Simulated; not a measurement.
**Ga2AsP: tests of the settings**

The task, for Ga2AsP: relax the cell with several choices of dispersion correction.

Computed with an electronic-structure code (DFT PBEsol, scalar-relativistic, plane waves, PAW for the base; runs at other levels say so in their headings and inputs, unless a step's input says otherwise).

## 1. Starting point

Symmetry: R3m, No. 160, trigonal system. The conventional cell has a = 3.930 Å, b = 3.930 Å, c = 19.252 Å, α = 90.00°, β = 90.00°, γ = 120.00°. Ga (site symmetry 3m) is surrounded by 3 P at 2.39 Å and 1 As at 2.45 Å. Ga (site symmetry 3m) is surrounded by 1 P at 2.36 Å and 3 As at 2.42 Å. P (site symmetry 3m) is surrounded by 4 Ga at 2.36 to 2.39 Å. Around As (site symmetry 3m) lie 4 Ga at 2.42 to 2.45 Å.

As a file:

```xyz
4
Lattice="1.9651 1.1346 6.4173 -1.9651 1.1346 6.4173 0.0000 -2.2691 6.4173" Properties=species:S:1:pos:R:3 pbc="T T T"
Ga    0.0000    0.0000   19.2047
Ga    0.0000    0.0000    9.6739
P     0.0000    0.0000   12.0328
As    0.0000    0.0000    2.4052
```

The structure comes from the Materials Project (structure only); it is used as listed.

## 2. The base run, which the others are set against

Contents of input.yaml:

```yaml
crystal:
  lattice:
    - [1.965109438, 1.134556463, 6.4172648725]
    - [-1.965109438, 1.134556463, 6.4172648725]
    - [0.0, -2.2691129261, 6.4172648725]
  atoms:
    - { symbol: Ga, position: [0.9975557, 0.9975557, 0.9975557] }
    - { symbol: Ga, position: [0.50249104, 0.50249104, 0.50249104] }
    - { symbol: P, position: [0.62501978, 0.62501978, 0.62501978] }
    - { symbol: As, position: [0.12493347, 0.12493347, 0.12493347] }
basis:
  ecutwfc: 420
kpoints:
  mp_grid: { grid: [12, 12, 12] }
hamiltonian:
  xc: pbesol
scf:
  occupations: { method: gaussian, width: 0.02 }
output:
  forces: true
  stress: true
  eigenvalues: true
  populations: true
```

Its results, from an earlier run: -3260.2195 eV/atom at zero smearing, pressure -0.40 GPa, largest force 0.025 eV/Å, gap on the mesh 0.93 eV, in 8 SCF cycles and 51 s.

## 3. Relaxation, dispersion correction: D3(BJ)

input.yaml, as its differences from that of step 2:

```diff
@@ -16,2 +16,3 @@
   xc: pbesol
+  dispersion: d3bj
 scf:
@@ -22,2 +23,6 @@
   eigenvalues: true
-  populations: true
+relax:
+  adjacent_minimum: "off"
+  f_tol: 0.01
+  max_steps: 60
+  cell: { stress_tol: 0.05 }
```

Launch:

```sh
dft run input.yaml --threads 1 --pin off --max-ram 2560MiB --backend cpu --events-out ev --progress --plain --runs-dir out
```

What it wrote:

```text
Warning: RAYON_NUM_THREADS=1 ignored (pool sized by the plan → 1); use --threads N
basis.fft_grid_basis auto: the FFT boxes are laid along the combinations [[1, 0, -1], [0, 1, -1], [0, 0, 1]] of the cell's own vectors, 3.930, 3.930 and 6.807 Å long. The dense box has 27×27×48 points. Along the cell's own vectors, as sized, it would have 48×48×48, 3.16 times as many. Of the 6 symmetry operations that the crystal satisfies within crystal.symmetry.tolerance (time reversal apart; of a slab, those that keep its plane) the dense box along the cell's own vectors carries 6, and the one as laid loses 4 of those. basis.fft_grid_basis: typed keeps the cell's own vectors: state it where this run's energies or levels are differenced outside the engine with another run's, or held beside a run that keeps those vectors.
Engine: dft, x86_64-unknown-linux-gnu
Pseudopotentials: kind: paw
Pseudopotential: Ga, paw, valence charge 13, recommended cutoff 420 eV (normal), Ga.paw
Pseudopotential: P, paw, valence charge 5, recommended cutoff 420 eV (normal), P.paw
Pseudopotential: As, paw, valence charge 15, recommended cutoff 420 eV (normal), As.paw
Functional definition: PBEsol
  exchange = pbesol_x
  correlation = pbesol_c
Crystal: 4 atoms, lattice volume = 85.845 Å³
Basis set: ecut = 420 eV, 1701 PW (Γ), FFT grids on a1−a3, a2−a3, a3, exchange–correlation on 54×54×96 points (8 copies of the dense FFT grid, shifted against one another)
Bands: 28, of which v1, the nominal top of the filled ones, is band 23 counted from 1 (22 counted from 0)
Symmetry: 6 space group operations
Space group: R3m (ITA 160), of the structure as read, at distance tolerance 4.4e-5 Å
k-points: 189 of 1728 (time reversal used)
Non-local potential: Ga, projectors of the file, l = 0: 2, l = 1: 2, l = 2: 3, l = 3: 1
Non-local potential: P, projectors of the file, l = 0: 2, l = 1: 2, l = 2: 2
Non-local potential: As, projectors of the file, l = 0: 2, l = 1: 2, l = 2: 3, l = 3: 1
PAW form: soft (Blöchl's): semilocal exchange-correlation on the pseudo side does not see the compensation charge
PAW frozen core: Ga, regenerated for the run's functional, and the local potential with it (the file was generated under x = pbe(κ = 0.804, μ = 0.2195149727645171), c = pbe(β = 0.06672455060314922))
PAW frozen core: P, regenerated for the run's functional, and the local potential with it (the file was generated under x = pbe(κ = 0.804, μ = 0.2195149727645171), c = pbe(β = 0.06672455060314922))
PAW frozen core: As, regenerated for the run's functional, and the local potential with it (the file was generated under x = pbe(κ = 0.804, μ = 0.2195149727645171), c = pbe(β = 0.06672455060314922))
PAW one-centre angular grid: Ga, 590 points (default); XC on 64 Gauss nodes
PAW one-centre angular grid: P, 110 points (default); XC on 64 Gauss nodes
PAW one-centre angular grid: As, 590 points (default); XC on 64 Gauss nodes
Initial density: superposition of atomic densities (neutral atoms: chi_scale 0, normalization atom), corrected by the library's trained network
Initial wavefunctions: pseudopotential atomic-orbital guess
Functional: x = pbesol(κ = 0.804, μ = 0.12345679012345678), c = pbesol(β = 0.046)
SCF iter   1: F=—  HF=-13042.046647 eV  |F-HF|=—  |Δ(HF+E_count)|=         —  Δρ=4.10e-3  dr2=2.52e-2  ethr=1.77e-3  ⟨swp⟩=6.9  Hψ=23737  notcnv=0
preconditioner: auto → Resta (q_TF=auto, 2.459 Å⁻¹)  ε∞=3.9  [insulator: Δε(μ)=0.938 eV  Ē_g=14.187 eV  σ=0.020 eV  W_gap=1.00  n_scr=22 (ndim 8)  ℏωp=24.0 eV  f_vac=0.043  D(μ)=0.00/eV (n_scr^D=0)  ε∞_Penn≈3.9]
SCF iter   2: F=—  HF=-13042.037821 eV  |F-HF|=—  |Δ(HF+E_count)|=   8.83e-3  Δρ=2.02e-3  dr2=5.13e-3  ethr=5.47e-5  ⟨swp⟩=2.9  Hψ=8972  notcnv=0  defer=189
SCF iter   3: F=—  HF=-13042.037110 eV  |F-HF|=—  |Δ(HF+E_count)|=   7.11e-4  Δρ=7.35e-4  dr2=5.32e-4  ethr=1.12e-5  ⟨swp⟩=2.1  Hψ=9275  notcnv=0  defer=189
SCF iter   4: F=—  HF=-13042.036991 eV  |F-HF|=—  |Δ(HF+E_count)|=   1.19e-4  Δρ=3.25e-4  dr2=1.58e-4  ethr=1.16e-6  ⟨swp⟩=2.0  Hψ=8795  notcnv=0  defer=189
SCF iter   5: F=—  HF=-13042.037019 eV  |F-HF|=—  |Δ(HF+E_count)|=   2.76e-5  Δρ=1.10e-4  dr2=1.49e-5  ethr=3.43e-7  ⟨swp⟩=2.0  Hψ=8505  notcnv=0  defer=189
SCF iter   6: F=—  HF=-13042.037034 eV  |F-HF|=—  |Δ(HF+E_count)|=   1.53e-5  Δρ=2.41e-5  dr2=5.09e-7  ethr=3.24e-8  ⟨swp⟩=3.0  Hψ=10725  notcnv=0  defer=189
SCF iter   7: F=—  HF=-13042.037035 eV  |F-HF|=—  |Δ(HF+E_count)|=   7.67e-7  Δρ=8.12e-6  dr2=5.68e-8  ethr=2.17e-10  ⟨swp⟩=9.9  Hψ=28950  notcnv=0
SCF iter   8: F=-13042.037035 eV  HF=-13042.037035 eV  |F-HF|=7.26e-9  |Δ(HF+E_count)|=   1.84e-8  Δρ=2.33e-6  dr2=2.93e-9  ethr=1.23e-10  ⟨swp⟩=4.8  Hψ=19451  notcnv=0
SCF 1 converged in 8 iterations: F = -13042.037035 eV  dr2 = 2.93e-9
relax step   1: F+E_penalty+E_count = -13042.03703458 eV  Δ(F+E_penalty+E_count) = +0.000e0 eV  max|allowed force component| = 2.537e-2 eV/Å  Δτ_max = 0.0000 Å  P = -2.540 GPa  Ω = 85.845 Å³  (8 SCF iters, dr2 threshold 1.00e-7 eV, accepted)
Crystal: 4 atoms, lattice volume = 83.606 Å³
Basis set: ecut = 420 eV, 1677 PW (Γ), FFT grids on a1−a3, a2−a3, a3, exchange–correlation on 54×54×96 points (8 copies of the dense FFT grid, shifted against one another)
Initial density: handed on by an earlier stage of this run
Initial wavefunctions: those handed on with the density
iter 1 solved again at ethr=3.51e-6 eV; its pass at ethr=3.10e-3 eV (dr2=1.61e-3 eV) is discarded
SCF iter   1: F=—  HF=-13042.059894 eV  |F-HF|=—  |Δ(HF+E_count)|=         —  Δρ=1.22e-3  dr2=1.63e-3  ethr=3.51e-6  ⟨swp⟩=2.0  Hψ=32757  notcnv=0
preconditioner: auto → Resta (q_TF=auto, 2.470 Å⁻¹)  ε∞=3.9  [insulator: Δε(μ)=1.095 eV  Ē_g=14.307 eV  σ=0.020 eV  W_gap=1.00  n_scr=22 (ndim 8)  ℏωp=24.4 eV  f_vac=0.022  D(μ)=0.00/eV (n_scr^D=0)  ε∞_Penn≈3.9]
SCF iter   2: F=—  HF=-13042.059639 eV  |F-HF|=—  |Δ(HF+E_count)|=   2.54e-4  Δρ=6.98e-4  dr2=5.28e-4  ethr=3.51e-6  ⟨swp⟩=1.6  Hψ=5476  notcnv=0
SCF iter   3: F=—  HF=-13042.059592 eV  |F-HF|=—  |Δ(HF+E_count)|=   4.68e-5  Δρ=1.43e-4  dr2=2.59e-5  ethr=1.15e-6  ⟨swp⟩=2.1  Hψ=6599  notcnv=0
SCF iter   4: F=—  HF=-13042.059599 eV  |F-HF|=—  |Δ(HF+E_count)|=   6.26e-6  Δρ=7.88e-5  dr2=5.02e-6  ethr=5.63e-8  ⟨swp⟩=2.0  Hψ=9643  notcnv=0
SCF iter   5: F=—  HF=-13042.059598 eV  |F-HF|=—  |Δ(HF+E_count)|=   4.31e-7  Δρ=3.11e-5  dr2=6.54e-7  ethr=1.09e-8  ⟨swp⟩=2.0  Hψ=9649  notcnv=0
SCF iter   6: F=-13042.059599 eV  HF=-13042.059599 eV  |F-HF|=6.74e-8  |Δ(HF+E_count)|=   8.41e-7  Δρ=9.77e-6  dr2=7.40e-8  ethr=8.70e-10  ⟨swp⟩=6.9  Hψ=24378  notcnv=0
SCF 2 converged in 6 iterations: F = -13042.059599 eV  dr2 = 7.40e-8
relax step   2: F+E_penalty+E_count = -13042.05959907 eV  Δ(F+E_penalty+E_count) = -2.256e-2 eV  max|allowed force component| = 3.833e-2 eV/Å  Δτ_max = 0.0044 Å  P = -0.564 GPa  Ω = 83.606 Å³  energy of the carried Pulay correction = +4.871e-4 eV  (6 SCF iters, dr2 threshold 4.00e-7 eV, accepted)
Crystal: 4 atoms, lattice volume = 82.986 Å³
Basis set: ecut = 420 eV, 1665 PW (Γ), FFT grids on a1−a3, a2−a3, a3, exchange–correlation on 54×54×96 points (8 copies of the dense FFT grid, shifted against one another)
iter 1 solved again at ethr=4.56e-7 eV; its pass at ethr=3.10e-3 eV (dr2=2.10e-4 eV) is discarded
SCF iter   1: F=—  HF=-13042.060898 eV  |F-HF|=—  |Δ(HF+E_count)|=         —  Δρ=4.74e-4  dr2=2.17e-4  ethr=4.56e-7  ⟨swp⟩=2.9  Hψ=28107  notcnv=0
preconditioner: auto → Resta (q_TF=auto, 2.473 Å⁻¹)  ε∞=3.9  [insulator: Δε(μ)=1.126 eV  Ē_g=14.335 eV  σ=0.020 eV  W_gap=1.00  n_scr=22 (ndim 8)  ℏωp=24.5 eV  f_vac=0.024  D(μ)=0.00/eV (n_scr^D=0)  ε∞_Penn≈3.9]
SCF iter   2: F=—  HF=-13042.060859 eV  |F-HF|=—  |Δ(HF+E_count)|=   3.98e-5  Δρ=2.50e-4  dr2=5.64e-5  ethr=4.56e-7  ⟨swp⟩=2.0  Hψ=6024  notcnv=0
SCF iter   3: F=—  HF=-13042.060853 eV  |F-HF|=—  |Δ(HF+E_count)|=   5.94e-6  Δρ=6.18e-5  dr2=4.71e-6  ethr=1.23e-7  ⟨swp⟩=2.4  Hψ=7664  notcnv=0
SCF iter   4: F=—  HF=-13042.060853 eV  |F-HF|=—  |Δ(HF+E_count)|=   8.40e-7  Δρ=3.55e-5  dr2=8.70e-7  ethr=1.02e-8  ⟨swp⟩=2.0  Hψ=8803  notcnv=0
SCF iter   5: F=-13042.060853 eV  HF=-13042.060853 eV  |F-HF|=8.30e-8  |Δ(HF+E_count)|=   4.94e-7  Δρ=1.21e-5  dr2=9.64e-8  ethr=8.70e-10  ⟨swp⟩=6.9  Hψ=25168  notcnv=0
SCF 3 converged in 5 iterations: F = -13042.060853 eV  dr2 = 9.64e-8
relax step   3: F+E_penalty+E_count = -13042.06085307 eV  Δ(F+E_penalty+E_count) = -1.254e-3 eV  max|allowed force component| = 7.550e-3 eV/Å  Δτ_max = 0.0035 Å  P = +0.037 GPa  Ω = 82.986 Å³  energy of the carried Pulay correction = +6.244e-4 eV  (5 SCF iters, dr2 threshold 4.00e-7 eV, accepted)
Initial wavefunctions: pseudopotential atomic-orbital guess (no wavefunctions were taken with the density)
iter 1 solved again at ethr=5.50e-7 eV; its pass at ethr=3.10e-3 eV (dr2=2.53e-4 eV) is discarded
SCF iter   1: F=—  HF=-13042.060243 eV  |F-HF|=—  |Δ(HF+E_count)|=         —  Δρ=3.71e-5  dr2=3.54e-7  ethr=5.50e-7  ⟨swp⟩=3.1  Hψ=35961  notcnv=0
eigensolver tolerance schedule: the retry pair's looser diagonalisation over-reported the residual by 713.25 of it (diagonalisation noise at 0.15 of the residual, at the tolerance the schedule requests for it); recorded, not acted on — ethr = c·dr2/N_el stays at c = 1.0e-1
preconditioner: auto → Resta (q_TF=auto, 2.473 Å⁻¹)  ε∞=3.9  [insulator: Δε(μ)=1.122 eV  Ē_g=14.334 eV  σ=0.020 eV  W_gap=1.00  n_scr=22 (ndim 8)  ℏωp=24.5 eV  f_vac=0.025  D(μ)=0.00/eV (n_scr^D=0)  ε∞_Penn≈3.9]
SCF iter   2: F=—  HF=-13042.060243 eV  |F-HF|=—  |Δ(HF+E_count)|=   1.61e-8  Δρ=3.06e-5  dr2=3.29e-7  ethr=7.70e-10  ⟨swp⟩=2.6  Hψ=10074  notcnv=0
SCF iter   3: F=—  HF=-13042.060243 eV  |F-HF|=—  |Δ(HF+E_count)|=   1.09e-7  Δρ=6.98e-6  dr2=2.03e-8  ethr=7.15e-10  ⟨swp⟩=2.0  Hψ=8336  notcnv=0
SCF iter   4: F=—  HF=-13042.060243 eV  |F-HF|=—  |Δ(HF+E_count)|=   1.15e-8  Δρ=1.78e-6  dr2=2.87e-9  ethr=4.41e-11  ⟨swp⟩=2.0  Hψ=8779  notcnv=0
SCF iter   5: F=—  HF=-13042.060243 eV  |F-HF|=—  |Δ(HF+E_count)|=   2.08e-9  Δρ=9.01e-7  dr2=7.91e-10  ethr=6.23e-12  ⟨swp⟩=2.0  Hψ=9734  notcnv=0
SCF iter   6: F=—  HF=-13042.060243 eV  |F-HF|=—  |Δ(HF+E_count)|=   1.06e-9  Δρ=2.68e-7  dr2=9.08e-11  ethr=1.72e-12  ⟨swp⟩=2.0  Hψ=9735  notcnv=0
SCF iter   7: F=-13042.060243 eV  HF=-13042.060243 eV  |F-HF|=1.82e-12  |Δ(HF+E_count)|=  7.82e-11  Δρ=8.94e-8  dr2=6.17e-12  ethr=1.00e-12  ⟨swp⟩=5.7  Hψ=22259  notcnv=0
SCF 4 converged in 7 iterations: F = -13042.060243 eV  dr2 = 6.17e-12
relax step   4: F+E_penalty+E_count = -13042.06024299 eV  Δ(F+E_penalty+E_count) = +6.101e-4 eV  max|allowed force component| = 7.677e-3 eV/Å  Δτ_max = 0.0000 Å  P = +0.036 GPa  Ω = 82.986 Å³  stress off target by 4.31e-2 GPa  SCF on the basis re-selected at this cell (its energy is not comparable with the rows above)  (7 SCF iters)
basis re-selected at this cell: Δ(F+E_penalty+E_count) = +6.101e-4 eV, ΔP = -0.002 GPa vs the last step (what re-selecting the basis moved, of the pressure what is left beyond the Pulay correction that the steps carried, after the strain that the cell walked since its last selection, with what the two solves' SCF thresholds leave and, on support functions, any second-order correction that the steps lacked; it is no measure of the basis error at this ecutwfc). This SCF's stress stands 4.31e-2 GPa from its target on what of the cell is left free (relax.cell.stress_tol is 5.00e-2 GPa) and its largest allowed force component is 7.68e-3 eV/Å (relax.f_tol is 1.00e-2 eV/Å): within both
SCF converged after 7 iterations
Free energy (F): -13042.060243 eV
Harris-Foulkes:  -13042.060243 eV  (|F-HF|=1.82e-12)
Internal energy: -13042.060243 eV  (E = F + TS)
E sigma→0 (E₀):  -13042.060243 eV
Fermi energy:    8.628593 eV
--- Per-component energies (eV) ---
  E_band       = -362.376339
  E_kinetic    = 407.279791
  E_local      = -6319.209615  (includes V_loc(G=0)·N_el)
  E_nonlocal   = 217.695286
  E_hartree    = 3094.172149
  E_xc         = -277.884747
  E_vxc        = -257.711866  (∫ρ·V_xc dr)
  E_paw        = -6246.037818  (= ΣΔE_a)
  E_vpaw       = -598.774003  (= ΣTr[D̂ρ^β])
  E_aug_tail   = -0.000214  (compensation charges beyond the density's cutoff)
  E_ewald      = -3919.615125
  E_disp       = -1.198431  (pairwise vdW)
  E_core_change = 2.738480  (= ΣΔE_core)
  E_smearing   = -0.000000  (= −TS)
  E_closure    = -0.000000  (closes the sum)
  Σ components = -13042.060243   (vs F -13042.060243, Δ=0.00e0)
--- Forces (eV/Å), atoms counted from 1 ---
  atom   1  Ga     0.00000000    -0.00000000     0.00767713
  atom   2  Ga     0.00000000     0.00000000    -0.00659879
  atom   3  P     -0.00000000    -0.00000000     0.00311422
  atom   4  As    -0.00000000     0.00000000    -0.00419269
  max |Σ_I F_I| component: 1.23e-7 eV/Å
--- Stress (GPa, compression-positive) ---
        0.031719       0.000000       0.000000
        0.000000       0.031719      -0.000000
        0.000000      -0.000000       0.043069
  P = ⅓ Tr σ = 0.0355 GPa (0.355 kbar)
--- Band table (eV; the first three rows and the last of 189) ---
  k-point 0: bands = ["-27.0228", "-27.0196", "-27.0196", "-27.0081", "-27.0081", "-6.8971", "-6.8262", "-6.8262", "-6.7455", "-6.7455", "-6.7208", "-6.6643", "-6.6643", "-6.5837", "-6.5837", "-4.9054", "-2.8594", "1.1043", "6.7011", "6.7011", "7.9490", "8.0672", "8.0672", "9.1897", "9.3949", "11.6668", "11.6668", "11.7711"]
  k-point 1: bands = ["-27.0228", "-27.0196", "-27.0195", "-27.0081", "-27.0080", "-6.8970", "-6.8295", "-6.8237", "-6.7468", "-6.7449", "-6.7202", "-6.6670", "-6.6621", "-6.5852", "-6.5837", "-4.8220", "-2.8040", "1.1605", "6.0767", "6.5951", "7.1582", "7.7988", "7.8543", "9.7757", "10.0777", "11.5643", "11.9559", "12.0294"]
  k-point 2: bands = ["-27.0226", "-27.0197", "-27.0194", "-27.0082", "-27.0078", "-6.8981", "-6.8373", "-6.8170", "-6.7501", "-6.7430", "-6.7212", "-6.6707", "-6.6563", "-6.5892", "-6.5834", "-4.5778", "-2.6465", "1.3053", "4.9900", "5.8172", "6.3378", "7.3781", "7.3812", "10.3881", "10.7448", "11.4376", "12.4171", "12.6427"]
  k-point 188: bands = ["-27.0228", "-27.0196", "-27.0196", "-27.0081", "-27.0081", "-6.8878", "-6.8246", "-6.8246", "-6.7427", "-6.7427", "-6.7389", "-6.6681", "-6.6681", "-6.5845", "-6.5845", "-4.2605", "-3.9896", "3.7108", "4.0062", "6.9461", "6.9461", "7.5887", "7.5887", "9.5493", "10.0644", "12.3429", "12.3429", "12.8896"]
--- Relaxed structure (3 steps of the walk, 3 accepted, 1 SCFs on fresh bases) ---
  F+E_penalty+E_count = -13042.06024299 eV   max|allowed force component| = 7.677e-3 eV/Å   (the final SCF, on the basis selected at the relaxed cell)
  cell:  # Å, volume = 82.9857 Å³
    - [1.9425536156762866, 1.121533852909497, 6.348436995170887]
    - [-1.9425536156762866, 1.121533852909497, 6.348436995170887]
    - [2.5746162495918467e-34, -2.2430677058684574, 6.348436995162149]
  atoms:
    - { symbol: Ga, position: [0.9974306275424794, 0.9974306275424794, 0.9974306275424792] }
    - { symbol: Ga, position: [0.5026484479571086, 0.5026484479571086, 0.5026484479571086] }
    - { symbol: P, position: [0.625195448601704, 0.625195448601704, 0.6251954486017038] }
    - { symbol: As, position: [0.12472546589870827, 0.12472546589870827, 0.12472546589870828] }
```

Run time: 2.8 min. Hardware: 1 thread of Intel Xeon Platinum 8375C at 2.90GHz (Ice Lake), shared host; peak memory 0.69 GiB.

The steps of the relaxation:

```csv
step,energy from step 1 (eV/cell),largest force component (eV/Å),pressure (GPa),volume (Å³)
1,0.0000,0.0254,-2.54,85.84
2,-0.0226,0.0383,-0.56,83.61
3,-0.0238,0.0076,0.04,82.99
4,-0.0232,0.0077,0.04,82.99
```

Step 1 is the start. Step 4 repeats the geometry before it on a plane-wave basis chosen anew for that cell, so its energy need not be comparable with the rows above.

Lengths and angles in the start's conventional setting:

|  | before | after | change |
| --- | --- | --- | --- |
| a (Å) | 3.930 | 3.885 | -1.1 % |
| b (Å) | 3.930 | 3.885 | -1.1 % |
| c (Å) | 19.252 | 19.045 | -1.1 % |
| volume (Å³/atom) | 21.46 | 20.75 | -3.3 % |
| shortest distance (Å) | 2.359 | 2.334 | -1.1 % |
| space group (0.01 Å) | R3m | R3m | same |

The run keeps the 6 symmetry operations of the start, so it could not have lowered the symmetry.

This run gives -3260.5151 eV/atom at zero smearing, volume 20.75 Å³/atom and a gap of 1.12 eV on the mesh.

(Part 1 of 4 ends here.)
